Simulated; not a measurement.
# Bi2Se3: stress in a strained cell, part 2 of 2

Bi2Se3 is deformed so: zz strain of -1 %. What stress and forces result, by LAPW, PAW and all-electron datasets made for the crystal?

DFT PBEsol; a database cell (COD). «Crystal datasets» are all-electron PAW datasets made for this crystal.

**4. PAW with frozen cores**

input.yaml

```yaml
crystal:
  lattice:
    - [2.0714992968, 1.1959806766, 9.4498767]
    - [-2.0714992968, 1.1959806766, 9.4498767]
    - [0.0, -2.3919613533, 9.4498767]
  atoms:
    - { symbol: Bi, position: [0.4008, 0.4008, 0.4008] }
    - { symbol: Bi, position: [0.5992, 0.5992, 0.5992] }
    - { symbol: Se, position: [0.0, 0.0, 0.0] }
    - { symbol: Se, position: [0.2117, 0.2117, 0.2117] }
    - { symbol: Se, position: [0.7883, 0.7883, 0.7883] }
kpoints:
  mp_grid: { grid: [6, 6, 6] }
scf:
  occupations: { method: fermi_dirac, width: 0.03 }
hamiltonian:
  xc: pbesol
  pseudopotentials: { kind: paw }
output:
  forces: true
  stress: true
  eigenvalues: true
  efg: { contact_densities: true }
```

Run with:

```sh
$ dft run input.yaml --threads 2 --pin off --max-ram 8192MiB --backend cpu --events-out ev --progress --plain --runs-dir out
```

What it wrote:

```text
basis.fft_grid_basis auto: the FFT boxes are laid along the combinations [[1, 0, -1], [0, 1, -1], [0, 0, 1]] of the cell's own vectors, 4.143, 4.143 and 9.748 Å long. The dense box has 30×30×72 points. Along the cell's own vectors, as sized, it would have 72×72×72, 5.76 times as many. Of the 12 symmetry operations that the crystal satisfies within crystal.symmetry.tolerance (time reversal apart; of a slab, those that keep its plane) the dense box along the cell's own vectors carries 12, and the one as laid loses 8 of those. basis.fft_grid_basis: typed keeps the cell's own vectors: state it where this run's energies or levels are differenced outside the engine with another run's, or held beside a run that keeps those vectors.
Bi: output.efg is read without spin–orbit coupling, which moves field gradients at and beside such atoms by some per cent and up to a factor of two; PAW files take it under magnetization.noncollinear and magnetization.spin_orbit
Engine: dft
Pseudopotentials: kind: paw
Pseudopotential: Bi, paw, valence charge 15, recommended cutoff 420 eV (normal)
Pseudopotential: Se, paw, valence charge 16, recommended cutoff 420 eV (normal)
Functional definition: PBEsol
  exchange = pbesol_x
  correlation = pbesol_c
Crystal: 5 atoms, lattice volume = 140.471 Å³
Basis set: ecut = 420 eV, 2713 PW (Γ), FFT grids on a1−a3, a2−a3, a3, exchange–correlation on 60×60×144 points (8 copies of the dense FFT grid, shifted against one another)
Bands: 47, of which v1, the nominal top of the filled ones, is band 39 counted from 1 (38 counted from 0)
Symmetry: 12 space group operations
Space group: R-3m (ITA 166), of the structure as read, at distance tolerance 5.2e-5 Å
k-points: 32 of 216
Non-local potential: Bi, projectors of the file, l = 0: 2, l = 1: 2, l = 2: 2, l = 3: 2
Non-local potential: Se, projectors of the file, l = 0: 2, l = 1: 2, l = 2: 3, l = 3: 1
PAW form: soft (Blöchl's): semilocal exchange-correlation on the pseudo side does not see the compensation charge
PAW frozen core: Bi, regenerated for the run's functional, and the local potential with it (the file was generated under x = pbe(κ = 0.804, μ = 0.2195149727645171), c = pbe(β = 0.06672455060314922))
PAW frozen core: Se, regenerated for the run's functional, and the local potential with it (the file was generated under x = pbe(κ = 0.804, μ = 0.2195149727645171), c = pbe(β = 0.06672455060314922))
PAW one-centre angular grid: Bi, 590 points (default); XC on 64 Gauss nodes
PAW one-centre angular grid: Se, 590 points (default); XC on 64 Gauss nodes
Initial density: superposition of atomic densities (neutral atoms: chi_scale 0, normalization atom), corrected by the library's trained network
Initial wavefunctions: pseudopotential atomic-orbital guess
Functional: x = pbesol(κ = 0.804, μ = 0.12345679012345678), c = pbesol(β = 0.046)
SCF iter   1: F=—  HF=-40758.521713 eV  |F-HF|=—  |Δ(HF+E_count)|=         —  Δρ=3.22e-3  dr2=3.94e-2  ethr=1.77e-3  ⟨swp⟩=7.7  Hψ=6061  notcnv=0  defer=5
preconditioner: auto → Kerker (q_TF=auto, 2.473 Å⁻¹)  [metal: Δε(μ)=0.045 eV  Ē_g=9.367 eV  σ=0.030 eV  W_gap=0.36  n_scr=36 (ndim 8)  ℏωp=16.6 eV  f_vac=0.032  D(μ)=0.13/eV (n_scr^D=0)]
SCF iter   2: F=—  HF=-40758.513622 eV  |F-HF|=—  |Δ(HF+E_count)|=   8.09e-3  Δρ=1.60e-3  dr2=8.75e-3  ethr=5.05e-5  ⟨swp⟩=2.1  Hψ=2020  notcnv=0  defer=54
preconditioner: auto → Resta (q_TF=auto, 2.473 Å⁻¹)  ε∞=4.1  [insulator: Δε(μ)=0.079 eV  Ē_g=9.379 eV  σ=0.030 eV  W_gap=0.57  n_scr=36 (ndim 8)  ℏωp=16.6 eV  f_vac=0.031  D(μ)=0.10/eV (n_scr^D=0)  ε∞_Penn≈4.1]
SCF iter   3: F=—  HF=-40758.512255 eV  |F-HF|=—  |Δ(HF+E_count)|=   1.37e-3  Δρ=4.89e-4  dr2=3.59e-4  ethr=1.12e-5  ⟨swp⟩=2.1  Hψ=1830  notcnv=0  defer=22
automatic band count: iteration 3 solves 46 bands in place of 47: the levels show a gap, and the empty bands left out lie too high to hold charge; the band table lists the bands solved (type scf.n_extra_bands for more)
SCF iter   4: F=—  HF=-40758.512279 eV  |F-HF|=—  |Δ(HF+E_count)|=   2.40e-5  Δρ=2.05e-4  dr2=1.14e-4  ethr=4.60e-7  ⟨swp⟩=2.0  Hψ=1905  notcnv=0  defer=22
SCF iter   5: F=—  HF=-40758.512292 eV  |F-HF|=—  |Δ(HF+E_count)|=   1.28e-5  Δρ=8.95e-5  dr2=2.93e-5  ethr=1.46e-7  ⟨swp⟩=2.1  Hψ=2403  notcnv=0  defer=22
SCF iter   6: F=—  HF=-40758.512278 eV  |F-HF|=—  |Δ(HF+E_count)|=   1.41e-5  Δρ=2.34e-5  dr2=1.07e-6  ethr=3.76e-8  ⟨swp⟩=2.0  Hψ=2305  notcnv=0  defer=22
SCF iter   7: F=—  HF=-40758.512279 eV  |F-HF|=—  |Δ(HF+E_count)|=   8.75e-7  Δρ=9.08e-6  dr2=1.66e-7  ethr=1.38e-9  ⟨swp⟩=2.0  Hψ=2699  notcnv=0  defer=22
SCF iter   8: F=-40758.512279 eV  HF=-40758.512279 eV  |F-HF|=1.24e-8  |Δ(HF+E_count)|=   1.55e-7  Δρ=2.51e-6  dr2=1.25e-8  ethr=1.28e-10  ⟨swp⟩=7.2  Hψ=5808  notcnv=0
SCF 1 converged in 8 iterations: F = -40758.512279 eV  dr2 = 1.25e-8
SCF converged after 8 iterations
Free energy (F): -40758.512279 eV
Harris-Foulkes:  -40758.512279 eV  (|F-HF|=1.24e-8)
Internal energy: -40758.512043 eV  (E = F + TS)
E sigma→0 (E₀):  -40758.512161 eV
Entropy (-TS):   -0.000236 eV (-0.047 meV/atom)
Fermi energy:    9.132621 eV
--- Per-component energies (eV) ---
  E_band       = -1340.091572
  E_kinetic    = 958.194087
  E_local      = -10324.042432  (includes V_loc(G=0)·N_el)
  E_nonlocal   = -650.100487
  E_hartree    = 4590.209111
  E_xc         = -611.874222
  E_vxc        = -583.889922  (∫ρ·V_xc dr)
  E_paw        = -26621.606575  (= ΣΔE_a)
  E_vpaw       = 79.328508  (= ΣTr[D̂ρ^β])
  E_aug_tail   = -0.002708  (compensation charges beyond the density's cutoff)
  E_ewald      = -8102.493672
  E_core_change = 3.204856  (= ΣΔE_core)
  E_smearing   = -0.000236  (= −TS)
  E_closure    = -0.000000  (closes the sum)
  Σ components = -40758.512279   (vs F -40758.512279, Δ=0.00e0)
--- Forces (eV/Å), atoms counted from 1 ---
  atom   1  Bi     0.00000000     0.00000000    -0.20087153
  atom   2  Bi    -0.00000000    -0.00000000     0.20087153
  atom   3  Se    -0.00000000     0.00000000     0.00000000
  atom   4  Se     0.00000000     0.00000000    -0.18126208
  atom   5  Se    -0.00000000    -0.00000000     0.18126208
  max |Σ_I F_I| component: 2.13e-29 eV/Å
--- Stress (GPa, compression-positive) ---
        0.143737       0.000000       0.000000
        0.000000       0.143737      -0.000000
        0.000000      -0.000000       0.565873
  P = ⅓ Tr σ = 0.2844 GPa (2.844 kbar)
--- PAW observables at the nuclei: V_zz in 10²¹ V/m², potentials from the cell's mean, atoms counted from 1 ---
  atom   1  Bi V_zz =    -0.159844   η = 0.0000   by run symmetry: allowed
            electrostatic potential = -17828.366300 V   contact ρ = 17884213.541654 e/Å³
  atom   2  Bi V_zz =    -0.159844   η = 0.0000   by run symmetry: allowed
            electrostatic potential = -17828.366300 V   contact ρ = 17884213.541654 e/Å³
  atom   3  Se V_zz =    +6.908487   η = 0.0000   by run symmetry: allowed
            electrostatic potential = -4712.207862 V   contact ρ = 262403.925535 e/Å³
  atom   4  Se V_zz =    -1.726626   η = 0.0000   by run symmetry: allowed
            electrostatic potential = -4712.056328 V   contact ρ = 262410.786829 e/Å³
  atom   5  Se V_zz =    -1.726626   η = 0.0000   by run symmetry: allowed
            electrostatic potential = -4712.056328 V   contact ρ = 262410.786829 e/Å³
--- Band table (eV; the first three rows and the last of 32) ---
  k-point 0: bands = ["-38.3724", "-38.3724", "-38.3721", "-38.3721", "-38.3671", "-38.3671", "-38.3666", "-38.3666", "-38.3643", "-38.3641", "-38.2421", "-38.2348", "-38.2348", "-38.2065", "-38.2065", "-13.9568", "-13.9568", "-13.9545", "-13.9545", "-13.9429", "-13.9402", "-13.9331", "-13.9331", "-13.9298", "-13.9298", "-5.4440", "-4.6824", "-3.8083", "-0.4302", "0.3472", "6.8514", "6.9829", "7.1525", "7.1525", "7.1641", "7.1641", "7.8360", "7.8360", "9.0800", "9.1852", "10.4108", "10.4108", "11.1424", "11.7991", "11.7991", "14.8631"]
  k-point 1: bands = ["-38.3724", "-38.3724", "-38.3721", "-38.3721", "-38.3672", "-38.3671", "-38.3666", "-38.3666", "-38.3642", "-38.3641", "-38.2421", "-38.2348", "-38.2348", "-38.2065", "-38.2065", "-13.9614", "-13.9584", "-13.9510", "-13.9488", "-13.9397", "-13.9370", "-13.9352", "-13.9332", "-13.9323", "-13.9293", "-5.1902", "-4.4697", "-3.6613", "-0.6126", "0.0492", "5.6693", "5.7626", "6.3771", "6.4663", "7.0762", "7.7377", "7.7487", "7.9932", "8.4089", "10.3774", "10.8277", "11.1331", "11.2199", "11.8311", "12.4675", "14.0731"]
  k-point 2: bands = ["-38.3724", "-38.3723", "-38.3721", "-38.3720", "-38.3672", "-38.3672", "-38.3667", "-38.3665", "-38.3642", "-38.3641", "-38.2421", "-38.2348", "-38.2348", "-38.2065", "-38.2064", "-13.9728", "-13.9677", "-13.9444", "-13.9442", "-13.9410", "-13.9394", "-13.9285", "-13.9276", "-13.9253", "-13.9249", "-4.4772", "-3.9479", "-3.3576", "-1.2723", "-0.6897", "4.1604", "5.2940", "5.6816", "5.8908", "6.2992", "6.6235", "7.6198", "7.8361", "8.5315", "10.0578", "11.1401", "11.4447", "12.0972", "12.7982", "13.2282", "13.6210"]
  k-point 31: bands = ["-38.3724", "-38.3724", "-38.3721", "-38.3721", "-38.3671", "-38.3671", "-38.3666", "-38.3666", "-38.3643", "-38.3641", "-38.2421", "-38.2348", "-38.2348", "-38.2065", "-38.2065", "-13.9568", "-13.9568", "-13.9545", "-13.9545", "-13.9426", "-13.9404", "-13.9332", "-13.9332", "-13.9298", "-13.9298", "-5.2781", "-5.0349", "-3.4969", "-0.8930", "0.7389", "6.3956", "7.0391", "7.0391", "7.4109", "7.4109", "7.4842", "7.6531", "7.6531", "8.6167", "9.6345", "10.7418", "10.7418", "11.0793", "11.4341", "11.4341", "14.8298"]
```

Wall time 7.6 s (2 threads of Arm Neoverse V1, shared host); peak memory 0.56 GiB.

Result: pressure 0.28 GPa; gap on the k mesh 0.11 eV; largest force 0.201 eV/Å; Vzz Bi1 -0.16 (η = 0.00), Se3 6.91 (η = 0.00), Se4 -1.73 (η = 0.00) (10²¹ V/m²).

**5. All-electron PAW on datasets made for the crystal**

input.yaml: that of step 4 with these lines changed.

```diff
@@ -17,3 +17,3 @@
   xc: pbesol
-  pseudopotentials: { kind: paw }
+  pseudopotentials: { kind: all_electron, datasets: crystal }
 output:
```

Run with:

```sh
$ dft run input.yaml --threads 2 --pin off --max-ram 8192MiB --backend cpu --events-out ev --progress --plain --runs-dir out
```

What it wrote:

```text
basis.fft_grid_basis auto: the FFT boxes are laid along the combinations [[1, 0, -1], [0, 1, -1], [0, 0, 1]] of the cell's own vectors, 4.143, 4.143 and 9.748 Å long. The dense box has 24×24×50 points. Along the cell's own vectors, as sized, it would have 50×50×50, 4.34 times as many. Of the 12 symmetry operations that the crystal satisfies within crystal.symmetry.tolerance (time reversal apart; of a slab, those that keep its plane) the dense box along the cell's own vectors carries 12, and the one as laid loses 8 of those. basis.fft_grid_basis: typed keeps the cell's own vectors: state it where this run's energies or levels are differenced outside the engine with another run's, or held beside a run that keeps those vectors.
hamiltonian.pseudopotentials.datasets: crystal makes datasets for this crystal and solves the spheres of its atoms anew in each pass: cutoff 240.0 eV, the density's 960.0 eV; for an error of 0.50 meV an atom under PBE, 2.5 meV for the cell; an energy difference from a run of another recipe may be off by several times the error for the cell, under r2SCAN by more, where some 0.1 meV an atom stays at smaller errors; Se in spheres of 1.376 Å, 6 of its electrons in bands, 10 on its site; Bi in spheres of 1.376 Å, 15 of its electrons in bands; only band paths and densities of states list, in semicore columns, the levels of the semicore shells that are solved separately: 3d of Se
Bi: output.efg is read without spin–orbit coupling, which moves field gradients at and beside such atoms by some per cent and up to a factor of two; PAW files take it under magnetization.noncollinear and magnetization.spin_orbit
Engine: dft
Pseudopotentials: kind: all_electron
Pseudopotential: Bi, paw, valence charge 15, recommended cutoff 240 eV (normal), Koelling and Harmon's equation, gaussian nucleus
Pseudopotential: Se, paw, valence charge 16, recommended cutoff 240 eV (normal), Koelling and Harmon's equation, gaussian nucleus
Functional definition: PBEsol
  exchange = pbesol_x
  correlation = pbesol_c
Crystal: 5 atoms, lattice volume = 140.471 Å³
Basis set: ecut = 240 eV, 1169 PW (Γ), FFT grids on a1−a3, a2−a3, a3, exchange–correlation on 48×48×100 points (8 copies of the dense FFT grid, shifted against one another)
Bands: 29, of which v1, the nominal top of the filled ones, is band 24 counted from 1 (23 counted from 0)
Symmetry: 12 space group operations
Space group: R-3m (ITA 166), of the structure as read, at distance tolerance 5.2e-5 Å
k-points: 32 of 216
Non-local potential: Bi, projectors of the file, l = 0: 1, l = 1: 1, l = 2: 2
Non-local potential: Se, projectors of the file, l = 0: 1, l = 1: 1
PAW form: soft (Blöchl's): semilocal exchange-correlation on the pseudo side does not see the compensation charge
PAW one-centre angular grid: Bi, 590 points (default); XC on its mesh's 1809 points in the sphere
PAW one-centre angular grid: Se, 110 points (default); XC on its mesh's 1903 points in the sphere
Initial density: superposition of atomic densities (neutral atoms: chi_scale 0, normalization atom)
Initial wavefunctions: pseudopotential atomic-orbital guess
Functional: x = pbesol(κ = 0.804, μ = 0.12345679012345678), c = pbesol(β = 0.046)
iter 1 solved again at ethr=6.03e-3 eV; its pass at ethr=1.00e-1 eV (dr2=2.90e0 eV) is discarded
SCF iter   1: F=—  HF=-1369347.951558 eV  |F-HF|=—  |Δ(HF+E_count)|=         —  Δρ=2.91e-2  dr2=2.99e0  ethr=6.03e-3  ⟨swp⟩=3.4  Hψ=4635  notcnv=0
preconditioner: auto → Resta (q_TF=auto, 2.281 Å⁻¹)  ε∞=4.7  [insulator: Δε(μ)=0.571 eV  Ē_g=8.660 eV  σ=0.030 eV  W_gap=1.00  n_scr=30 (ndim 8)  ℏωp=16.6 eV  f_vac=0.000  D(μ)=0.00/eV (n_scr^D=0)  ε∞_Penn≈4.7]
SCF iter   2: F=—  HF=-1369347.327115 eV  |F-HF|=—  |Δ(HF+E_count)|=   6.24e-1  Δρ=1.19e-2  dr2=3.45e-1  ethr=6.03e-3  ⟨swp⟩=3.0  Hψ=2087  notcnv=0
SCF iter   3: F=—  HF=-1369347.252460 eV  |F-HF|=—  |Δ(HF+E_count)|=   7.47e-2  Δρ=5.29e-3  dr2=6.57e-2  ethr=7.18e-4  ⟨swp⟩=3.3  Hψ=2610  notcnv=0  defer=6
SCF iter   4: F=—  HF=-1369347.242583 eV  |F-HF|=—  |Δ(HF+E_count)|=   9.88e-3  Δρ=1.98e-3  dr2=9.89e-3  ethr=1.37e-4  ⟨swp⟩=3.1  Hψ=2048  notcnv=0
iter 5 solved again at ethr=5.10e-7 eV; its pass at ethr=2.06e-5 eV (dr2=2.45e-4 eV) is discarded
SCF iter   5: F=—  HF=-1369347.246367 eV  |F-HF|=—  |Δ(HF+E_count)|=   3.78e-3  Δρ=4.29e-4  dr2=2.32e-4  ethr=5.10e-7  ⟨swp⟩=3.1  Hψ=4226  notcnv=0  defer=2
SCF iter   6: F=—  HF=-1369347.246463 eV  |F-HF|=—  |Δ(HF+E_count)|=   9.54e-5  Δρ=1.44e-4  dr2=3.53e-5  ethr=4.84e-7  ⟨swp⟩=2.2  Hψ=1706  notcnv=0  defer=2
SCF iter   7: F=—  HF=-1369347.246494 eV  |F-HF|=—  |Δ(HF+E_count)|=   3.12e-5  Δρ=3.38e-5  dr2=2.71e-6  ethr=7.35e-8  ⟨swp⟩=3.1  Hψ=1878  notcnv=0  defer=2
SCF iter   8: F=—  HF=-1369347.246496 eV  |F-HF|=—  |Δ(HF+E_count)|=   1.92e-6  Δρ=1.41e-5  dr2=4.26e-7  ethr=5.65e-9  ⟨swp⟩=3.2  Hψ=2022  notcnv=0  defer=2
SCF iter   9: F=-1369347.246496 eV  HF=-1369347.246496 eV  |F-HF|=8.85e-9  |Δ(HF+E_count)|=   1.87e-7  Δρ=4.23e-6  dr2=3.38e-8  ethr=8.87e-10  ⟨swp⟩=3.0  Hψ=2041  notcnv=0  defer=1
SCF 1 converged in 9 iterations: F = -1369347.246496 eV  dr2 = 3.38e-8
  Residual-converged pass: ⟨swp⟩=4.0  Hψ=2413  notcnv=0  max |occ|·‖R‖ = 6.4e-6 eV (tolerance 6.7e-6 eV)  dr2=3.43e-8  dr2_onsite=2.17e-8  max |Δocc| = 4.8e-10
SCF converged after 9 iterations
Free energy (F): -1369347.246496 eV
Harris-Foulkes:  -1369347.246496 eV  (|F-HF|=8.85e-9)
Internal energy: -1369347.246262 eV  (E = F + TS)
E sigma→0 (E₀):  -1369347.246379 eV
Entropy (-TS):   -0.000235 eV (-0.047 meV/atom)
Past the cutoff: the bands carry plane waves up to 1.75 times it, of which those up to 1.5 times it add -0.000297 eV an atom, each by itself; the spheres take 0.000523 eV an atom off the energy for waves past 1.75 times it
By the cutoff:   a pressure is off by up to 0.008 GPa (1.2 times the spheres' own share and the shells' term, over an atom's volume, and 0.004 GPa: a bound that held against runs at twice the plane waves)
Past the cutoffs: a stress includes 0.0023 GPa for waves and charges beyond them, in addition to the slope of what the spheres take
In the spheres:  the bands' charges fall short by 9.3e-7 e at most (sound up to 1e-3), those of shells solved beside the bands by 1.7e-8 e (sound up to 5e-4)
Fermi energy:    11.268351 eV
--- Per-component energies (eV) ---
  The terms above E_closure are by the made datasets' own strengths, without shells solved beside the bands.
--- Forces (eV/Å), atoms counted from 1 ---
  atom   1  Bi     0.00000000     0.00000000    -0.20112341
  atom   2  Bi    -0.00000000    -0.00000000     0.20112341
  atom   3  Se    -0.00000000     0.00000000    -0.00000000
  atom   4  Se     0.00000000     0.00000000    -0.18281914
  atom   5  Se    -0.00000000    -0.00000000     0.18281914
  max |Σ_I F_I| component: 8.33e-17 eV/Å
--- Stress (GPa, compression-positive) ---
        0.156384       0.000000       0.000000
        0.000000       0.156384      -0.000000
        0.000000      -0.000000       0.576364
  P = ⅓ Tr σ = 0.2964 GPa (2.964 kbar)
  It holds what live shells' own plane waves past their cutoff add
--- PAW observables at the nuclei: V_zz in 10²¹ V/m², potentials from the cell's mean, atoms counted from 1 ---
  atom   1  Bi V_zz =    -0.147416   η = 0.0000   by run symmetry: allowed
            electrostatic potential = -17825.105442 V   contact ρ = 17871368.318326 e/Å³
  atom   2  Bi V_zz =    -0.147416   η = 0.0000   by run symmetry: allowed
            electrostatic potential = -17825.105442 V   contact ρ = 17871368.318326 e/Å³
  atom   3  Se V_zz =    +6.982684   η = 0.0000   by run symmetry: allowed
            electrostatic potential = -4710.565810 V   contact ρ = 262471.902360 e/Å³
  atom   4  Se V_zz =    -1.776281   η = 0.0000   by run symmetry: allowed
            electrostatic potential = -4710.418160 V   contact ρ = 262478.759419 e/Å³
  atom   5  Se V_zz =    -1.776281   η = 0.0000   by run symmetry: allowed
            electrostatic potential = -4710.418160 V   contact ρ = 262478.759419 e/Å³
--- Band table (eV; the first three rows and the last of 32) ---
  k-point 0: bands = ["-11.8301", "-11.8301", "-11.8278", "-11.8278", "-11.8160", "-11.8133", "-11.8063", "-11.8063", "-11.8030", "-11.8030", "-3.3078", "-2.5458", "-1.6729", "1.7058", "2.4833", "8.9881", "9.1188", "9.2882", "9.2882", "9.2999", "9.2999", "9.9721", "9.9721", "11.2155", "11.3212", "12.5463"]
  k-point 1: bands = ["-11.8348", "-11.8317", "-11.8244", "-11.8222", "-11.8128", "-11.8101", "-11.8084", "-11.8063", "-11.8054", "-11.8025", "-3.0540", "-2.3331", "-1.5258", "1.5235", "2.1854", "7.8054", "7.8986", "8.5126", "8.6020", "9.2121", "9.8735", "9.8852", "10.1274", "10.5448", "12.5140", "12.9638"]
  k-point 2: bands = ["-11.8461", "-11.8411", "-11.8179", "-11.8173", "-11.8145", "-11.8125", "-11.8016", "-11.8006", "-11.7983", "-11.7980", "-2.3411", "-1.8117", "-1.2219", "0.8641", "1.4468", "6.2962", "7.4297", "7.8168", "8.0266", "8.4350", "8.7590", "9.7552", "9.9721", "10.6671", "12.1942", "13.2754"]
  k-point 31: bands = ["-11.8301", "-11.8301", "-11.8278", "-11.8278", "-11.8157", "-11.8135", "-11.8064", "-11.8064", "-11.8030", "-11.8030", "-3.1418", "-2.8987", "-1.3611", "1.2429", "2.8752", "8.5312", "9.1748", "9.1748", "9.5468", "9.5468", "9.6220", "9.7890", "9.7890", "10.7508", "11.7716", "12.8775"]
```

It took 9.7 s on 2 threads of Arm Neoverse V1, shared host; peak memory 0.73 GiB.

In short: pressure 0.30 GPa; gap on the k mesh 0.11 eV; largest force 0.201 eV/Å; Vzz Bi1 -0.15 (η = 0.00), Se3 6.98 (η = 0.00), Se4 -1.78 (η = 0.00) (10²¹ V/m²).

**6. Stress and forces compared**

Stress (GPa, compression positive):

```
          method    xx    yy    zz    yz    xz    xy
            LAPW  0.16  0.16  0.58  0.00  0.00  0.00
             PAW  0.14  0.14  0.57  0.00  0.00  0.00
crystal datasets  0.16  0.16  0.58  0.00  0.00  0.00
```

Forces (eV/Å):

```
atom  LAPW x  LAPW y  LAPW z  PAW x  PAW y   PAW z  crystal datasets x  crystal datasets y  crystal datasets z
 Bi1   0.000   0.000  -0.201  0.000  0.000  -0.201               0.000               0.000              -0.201
 Bi2   0.000   0.000   0.201  0.000  0.000   0.201               0.000               0.000               0.201
 Se3   0.000   0.000   0.000  0.000  0.000   0.000               0.000               0.000               0.000
 Se4   0.000   0.000  -0.183  0.000  0.000  -0.181               0.000               0.000              -0.183
 Se5   0.000   0.000   0.183  0.000  0.000   0.181               0.000               0.000               0.183
```

```
          method  pressure (GPa)  gap on the k mesh (eV)  largest force (eV/Å)  Vzz Bi1 (10²¹ V/m²)  Vzz Se3 (10²¹ V/m²)  Vzz Se4 (10²¹ V/m²)  SCF cycles, all passes
            LAPW            0.30                    0.11                 0.201                    –                    –                    –                      12
             PAW            0.28                    0.11                 0.201                -0.16                 6.91                -1.73                       8
crystal datasets            0.30                    0.11                 0.201                -0.15                 6.98                -1.78                       9
```

**7. What came out**

This closing draws on all 2 parts.

| quantity | value |
| --- | --- |
| pressure | LAPW 0.30, PAW 0.28, crystal datasets 0.30 GPa |
| largest shear or deviatoric stress (LAPW) | 0.28 GPa |

**Reading.** The largest part of the stress beyond the pressure is 0.28 GPa in size, in the zz component; the atoms are carried along and not relaxed. No run of the undeformed cell stands beside it, so the pressure holds what the given cell had before the change. Crystal datasets: stress within 0.01 GPa of LAPW, forces within 1 meV/Å. Spin-orbit coupling is left out, though the cell holds Bi; in elements this heavy it can shift bands and gaps by tenths of an eV.
